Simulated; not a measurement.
# B2Se: one candidate of a structure search, part 2 of 2

Aim: relax a trial structure of B2Se and see where it ends.

DFT PBE, scalar-relativistic, plane waves, PAW.

### 4 Full relaxation

The end of the coarse run is made exact in the group found at a tolerance of 0.06 Å and reduced to its primitive cell.

Contents of input.yaml:

```yaml
crystal:
  lattice:
    - [-2.0004614123, 2.0004614123, 3.9913399967]
    - [2.0004614123, -2.0004614123, 3.9913399967]
    - [2.0004614123, 2.0004614123, -3.9913399967]
  atoms:
    - { symbol: B, position: [0.8617074642, 0.3617074642, 0.5] }
    - { symbol: B, position: [0.1117074642, 0.1117074642, 0.0] }
    - { symbol: B, position: [0.6382925358, 0.1382925358, 0.5] }
    - { symbol: B, position: [0.8882925358, 0.8882925358, 0.0] }
    - { symbol: Se, position: [0.25, 0.75, 0.5] }
    - { symbol: Se, position: [0.5, 0.5, 0.0] }
basis:
  ecutwfc: 420
kpoints:
  mp_grid: { grid: [14, 14, 14] }
hamiltonian:
  xc: pbe
scf:
  occupations: { method: gaussian, width: 0.1 }
output:
  forces: true
  stress: true
  eigenvalues: true
relax:
  adjacent_minimum: "off"
  f_tol: 0.01
  max_steps: 80
  cell: { stress_tol: 0.05 }
```

The run is started by

```console
$ dft run input.yaml --threads 1 --pin off --max-ram 2560MiB --backend cpu --events-out ev --progress --plain --runs-dir out
```

The program printed, cut to the lines that bear on the results:

```text
Warning: RAYON_NUM_THREADS=1 ignored (pool sized by the plan → 1); use --threads N
[...]
Pseudopotentials: kind: paw
Pseudopotential: B, paw, valence charge 3, recommended cutoff 420 eV (normal), B.paw
Pseudopotential: Se, paw, valence charge 16, recommended cutoff 420 eV (normal), Se.paw
Functional definition: PBE
[...]
Crystal: 6 atoms, lattice volume = 63.891 Å³
Basis set: ecut = 420 eV, 1249 PW (Γ), exchange–correlation on 72×72×72 points (8 copies of the dense FFT grid, shifted against one another)
Bands: 28, of which v1, the nominal top of the filled ones, is band 22 counted from 1 (21 counted from 0)
Symmetry: 16 space group operations
Space group: I41/amd (ITA 141), of the structure as read, at distance tolerance 4.0e-5 Å
k-points: 244 of 2744
[...]
SCF iter   1: F=—  HF=-11556.366775 eV  |F-HF|=—  |Δ(HF+E_count)|=         —  Δρ=6.41e-3  dr2=1.87e-2  ethr=1.77e-3  ⟨swp⟩=5.2  Hψ=28588  notcnv=0  defer=3
[...]
       -0.000000       0.000000      -0.007162
  P = ⅓ Tr σ = -0.0189 GPa (-0.189 kbar)
--- Band table (eV; the first three rows and the last of 244) ---
[... band rows left out ...]
[...]
--- Relaxed structure (4 steps of the walk, 3 accepted, 1 SCFs on fresh bases) ---
  F+E_penalty+E_count = -11556.36506370 eV   max|allowed force component| = 3.834e-4 eV/Å   (the final SCF, on the basis selected at the relaxed cell)
  cell:  # Å, volume = 63.8725 Å³
    - [-1.9983261626175777, 1.9983261626175777, 3.998723535075925]
    - [1.9983261626175777, -1.9983261626175777, 3.998723535075925]
    - [1.9983261626175777, 1.9983261626175777, -3.998723535075925]
  atoms:
    - { symbol: B, position: [0.861450982522002, 0.3614509825220021, 0.5] }
    - { symbol: B, position: [0.11145098252200207, 0.11145098252200207, -1.1863587346500039e-36] }
    - { symbol: B, position: [0.638549017477998, 0.13854901747799794, 0.5] }
    - { symbol: B, position: [0.8885490174779981, 0.8885490174779981, -1.453478842475663e-35] }
    - { symbol: Se, position: [0.25, 0.75, 0.5] }
    - { symbol: Se, position: [0.5, 0.5, -1.049307359160262e-35] }
```

Run time: 3.1 min. Hardware: 1 thread of Arm Neoverse N1, shared host; peak memory 0.61 GiB.

Step by step:

```csv
step,E - E(step 1) (eV/cell),largest force component (eV/Å),pressure (GPa),volume (Å³)
1,0.0000,0.0284,-0.17,63.89
2,0.0000,0.0172,0.07,63.87
3,-0.0004,0.0046,-0.03,63.87
4,-0.0004,0.0004,-0.02,63.87
5,-0.0004,0.0004,-0.02,63.87
```

Step 1 is the start. Step 5 repeats the geometry before it on a plane-wave basis chosen anew for that cell, so its energy need not be comparable with the rows above. Step 2 was tried and not accepted.

Lengths and angles in the start's conventional setting:

|  | before | after | change |
| --- | --- | --- | --- |
| a (Å) | 4.001 | 3.997 | -0.1 % |
| b (Å) | 4.001 | 3.997 | -0.1 % |
| c (Å) | 7.983 | 7.997 | +0.2 % |
| volume (Å³/atom) | 10.65 | 10.65 | 0.0 % |
| shortest distance (Å) | 1.783 | 1.783 | 0.0 % |
| space group (0.01 Å) | I4_1/amd | I4_1/amd | same |

The run keeps the 16 symmetry operations of the start, so it could not have lowered the symmetry.

### 5 Summary of results

This closing draws on all 2 parts. Changes of volume or cell count from the first structure of part 1.

| quantity | value |
| --- | --- |
| symmetry at the end (tolerance 0.05 Å) | space group I4_1/amd (No. 141) |
| conventional cell | a = 3.997 Å, b = 3.997 Å, c = 7.997 Å, α = 90.00°, β = 90.00°, γ = 90.00° |
| volume | 10.65 Å³/atom |
| energy over the elements | +0.91 eV/atom |
| gap on the mesh | none (metal) |

The space group I4_1/amd (No. 141) is kept, and the volume per atom shrinks by 9.7 % from the first guess. The formation energy is positive, so the separate elements lie lower. No finished test with a distortion of lower symmetry is shown, so the end may be a saddle point. The final runs have no spin polarisation, so no magnetic state was tried and one may lie lower.
